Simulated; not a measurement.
# SiBr (doublet): correlated methods under varied settings, part 2 of 2

Gaussian basis; the settings change from run to run. The steps go on from the part before.

## Step 9: CCSDT(Q) on UHF/STO-3G

Input file in.yaml:

```yaml
crystal:
  periodic: [false, false, false]
  atoms:
    - {symbol: Si, position_ang: [0.000000, 0.000000, 0.000000]}
    - {symbol: Br, position_ang: [0.000000, 0.000000, 2.426100]}
basis:
  gaussian: {orbitals: STO-3G, point_charges: [{charge: 1.00, position_ang: [4.315, 0.211, 0.536]}]}
magnetization: {spin_polarized: true, initial_magnetization: 1}
correlation: {method: ccsdt_q, electrons: outside_noble_gas}
accuracy: high
output: {forces: true}
```

On the command line:

```
dft run in.yaml --threads 1 --pin off --events-out ev --progress --plain --max-ram 2393MiB
```

What it wrote:

```text
Functional definition: HF
  name "HF"
  cite "Fock, Z. Phys. 61, 126 (1930) doi:10.1007/BF01340294"
  parent pbe
  exchange = exact_x
  correlation = 0
362 factors; integrals over basis functions are off by at most 6.5e-9 eV
mean field evaluation 1: about -77013.3738 eV, gradient 7.1e0 eV
mean field evaluation 2: about -77013.4089 eV, gradient 7.1e0 eV
mean field evaluation 4: about -77014.3397 eV, gradient 4.5e-1 eV
mean field evaluation 8: about -77014.3450 eV, gradient 2.9e-5 eV
mean field evaluation 16: about -77014.3087 eV, gradient 4.5e-1 eV
mean field evaluation 32: about -77014.3450 eV, gradient 1.0e-7 eV
mean field evaluation 64: about -77014.3371 eV, gradient 6.2e-1 eV
mean field evaluation 96: about -77009.7435 eV, gradient 3.2e0 eV
mean field evaluation 128: about -77010.3039 eV, gradient 1.4e-1 eV
mean field evaluation 160: about -77008.7068 eV, gradient 6.5e-2 eV
mean field evaluation 192: about -77009.8118 eV, gradient 3.2e-2 eV
mean field evaluation 224: about -77009.6715 eV, gradient 3.8e0 eV
mean field evaluation 256: about -77014.3450 eV, gradient 6.1e-3 eV
mean field evaluation 288: about -77008.9544 eV, gradient 9.0e-1 eV
mean field evaluation 320: about -77009.8918 eV, gradient 6.7e-2 eV
mean field -77014.34501238 eV, -2830.2249770070 hartree, gradient 7.7e-9 eV, S^2 0.753938; 8 other end points of the search recorded, 0 dependent functions left out
determinant -77014.34501238 eV, -2830.2249770070 hartree, with singles and doubles -77015.28409954 eV, -2830.2594878235 hartree
determinant -77014.21775934 eV, -2830.2203005442 hartree, with singles and doubles -77015.16069235 eV, -2830.2549526929 hartree
determinant -77014.34501238 eV, -2830.2249770070 hartree, with singles and doubles -77015.28441880 eV, -2830.2594995561 hartree
determinant -77014.21775934 eV, -2830.2203005442 hartree, with singles and doubles -77015.16111043 eV, -2830.2549680573 hartree
19 core orbitals not correlated: weight in the atoms' cores, before any rotation towards them, 1.000 or more for the frozen orbitals, at most 0.000 for the correlated occupied ones
reference -77014.34501238 eV, -2830.2249770070 hartree; 6, 5 occupied and 2, 3 virtual orbitals, 362 factors
second order -0.63928888 eV of doubles, -0.00000000 eV of singles
cycle   1  -0.79538032 eV  change   -1.6e-1 eV  update   6.8e-2
cycle   2  -0.90723053 eV  change   -1.1e-1 eV  update   3.4e-2
cycle   3  -0.97985854 eV  change   -7.3e-2 eV  update   2.3e-2
cycle   4  -0.98510598 eV  change   -5.2e-3 eV  update   6.4e-3
cycle   5  -0.98736518 eV  change   -2.3e-3 eV  update   4.3e-3
cycle   6  -0.98791630 eV  change   -5.5e-4 eV  update   1.8e-3
cycle   7  -0.98769212 eV  change    2.2e-4 eV  update   9.1e-4
cycle   8  -0.98762026 eV  change    7.2e-5 eV  update   5.3e-4
cycle   9  -0.98795244 eV  change   -3.3e-4 eV  update   2.6e-4
cycle  10  -0.98799799 eV  change   -4.6e-5 eV  update   1.3e-4
cycle  11  -0.98797008 eV  change    2.8e-5 eV  update   6.2e-5
cycle  12  -0.98797587 eV  change   -5.8e-6 eV  update   3.4e-5
cycle  13  -0.98797685 eV  change   -9.8e-7 eV  update   1.8e-5
cycle  14  -0.98798002 eV  change   -3.2e-6 eV  update   8.1e-6
cycle  15  -0.98798440 eV  change   -4.4e-6 eV  update   3.8e-6
cycle  16  -0.98798356 eV  change    8.5e-7 eV  update   1.6e-6
cycle  17  -0.98798263 eV  change    9.3e-7 eV  update   8.5e-7
cycle  18  -0.98798241 eV  change    2.2e-7 eV  update   3.1e-7
cycle  19  -0.98798235 eV  change    5.5e-8 eV  update   1.9e-7
cycle  20  -0.98798240 eV  change   -4.5e-8 eV  update   9.5e-8
cycle  21  -0.98798236 eV  change    3.1e-8 eV  update   4.1e-8
cycle  22  -0.98798240 eV  change   -3.8e-8 eV  update   2.7e-8
cycle  23  -0.98798241 eV  change   -6.4e-9 eV  update   7.2e-8
cycle  24  -0.98798244 eV  change   -3.6e-8 eV  update   3.6e-8
cycle  25  -0.98798245 eV  change  -5.7e-10 eV  update   1.4e-8
cycle  26  -0.98798245 eV  change   -1.3e-9 eV  update   8.2e-9
cycle  27  -0.98798244 eV  change    2.6e-9 eV  update   4.7e-9
cycle  28  -0.98798244 eV  change    1.8e-9 eV  update   1.5e-9
cycle  29  -0.98798244 eV  change   8.4e-10 eV  update  8.4e-10
perturbative correction -0.00399621 eV, -0.0001468579 hartree
the calculation of the forces begins
Total energy: -77015.33699103 eV, -2830.2614315500 hartree
Atom 0 at     0.000000     0.000000     0.000000 Å, force    -0.146838    -0.007180     2.508046 eV/Å
Atom 1 at     0.000000     0.000000     2.426100 Å, force     0.137508     0.006724    -2.586519 eV/Å
Dipole moment:    -0.061518    -0.003008    -0.628356 e Å
```

Wall time 4.7 s (1 thread of Arm Neoverse V1, shared host).

From the report: ⟨S²⟩ of the determinant 0.754 (pure doublet: 0.75); correlation -0.9920 eV; T1 0.017; largest double amplitude 0.11.

## Step 10: HF/6-31G

Input file in.yaml:

```yaml
crystal:
  periodic: [false, false, false]
  atoms:
    - {symbol: Si, position_ang: [0.000000, 0.000000, 0.000000]}
    - {symbol: Br, position_ang: [0.000000, 0.000000, 2.426100]}
basis:
  gaussian: {orbitals: 6-31G}
magnetization: {spin_polarized: false, initial_magnetization: 1}
hamiltonian: {xc: hf}
accuracy: high
output: {forces: true, orbitals: {seedname: orbitals}}
```

The command is unchanged.

What it wrote:

```text
Functional definition: HF
  name "HF"
  cite "Fock, Z. Phys. 61, 126 (1930) doi:10.1007/BF01340294"
  parent pbe
  exchange = exact_x
  correlation = 0
673 factors; integrals over basis functions are off by at most 4.4e-9 eV
mean field evaluation 1: about -77849.2060 eV, gradient 1.0e1 eV
mean field evaluation 2: about -77849.2118 eV, gradient 1.0e1 eV
mean field evaluation 4: about -77849.8683 eV, gradient 1.0e0 eV
mean field evaluation 8: about -77849.8766 eV, gradient 3.6e-4 eV
mean field evaluation 16: about -77849.7314 eV, gradient 6.5e0 eV
mean field -77849.87655437 eV, -2860.9301948316 hartree, gradient 7.2e-8 eV, S^2 0.750000; 0 other end points of the search recorded, 0 dependent functions left out
the calculation of the forces begins
reference -77849.87655437 eV, -2860.9301948316 hartree; 25, 24 occupied and 17, 18 virtual orbitals, 673 factors
Total energy: -77849.87655437 eV, -2860.9301948316 hartree
Atom 0 at     0.000000     0.000000     0.000000 Å, force    -0.000000     0.000000     0.300075 eV/Å
Atom 1 at     0.000000     0.000000     2.426100 Å, force     0.000000    -0.000000    -0.300075 eV/Å
Dipole moment:     0.000000    -0.000000    -0.744972 e Å
```

Wall time 1.3 s (1 thread of Arm Neoverse V1, shared host).

## Step 11: All runs side by side

```tsv
level	correlated	functions	energy (eV)	time
CISD/def2-SVPD	outside noble gas	65	-77855.0908	8 s
MP2 on ROHF/STO-3G	outside noble gas	27	-77015.0184	0.66 s
CCSDT(Q) on UHF/def2-SVP	outside noble gas	50	-77855.3471	14 s
CCSD on UHF/cc-pVTZ	outside noble gas	77	-77869.4779	16 s
HF/6-31G		42	-77849.8766	2 s
BCCD(T) on ROHF/6-31G	all	42	-77857.0158	3.8 s
CCSDT on UHF/STO-3G	all	27	-77015.4178	15 s
CCSDT(Q) on UHF/STO-3G (beside a point charge)	outside noble gas	27	-77015.3370	4.7 s
HF/6-31G		42	-77849.8766	1.3 s
```

## Step 12: Summary of results

This closing draws on all 2 parts.

| quantity | value |
| --- | --- |
| runs | 9 |
| quickest | MP2 on ROHF/STO-3G, 0.66 s |
| slowest | CCSD on UHF/cc-pVTZ, 16 s |

What this shows: Total energies in different bases, with other cores or another treatment of relativity can't be set against each other. CCSD on UHF/cc-pVTZ took 24 times as long as MP2 on ROHF/STO-3G; the jobs differ in more than the method.
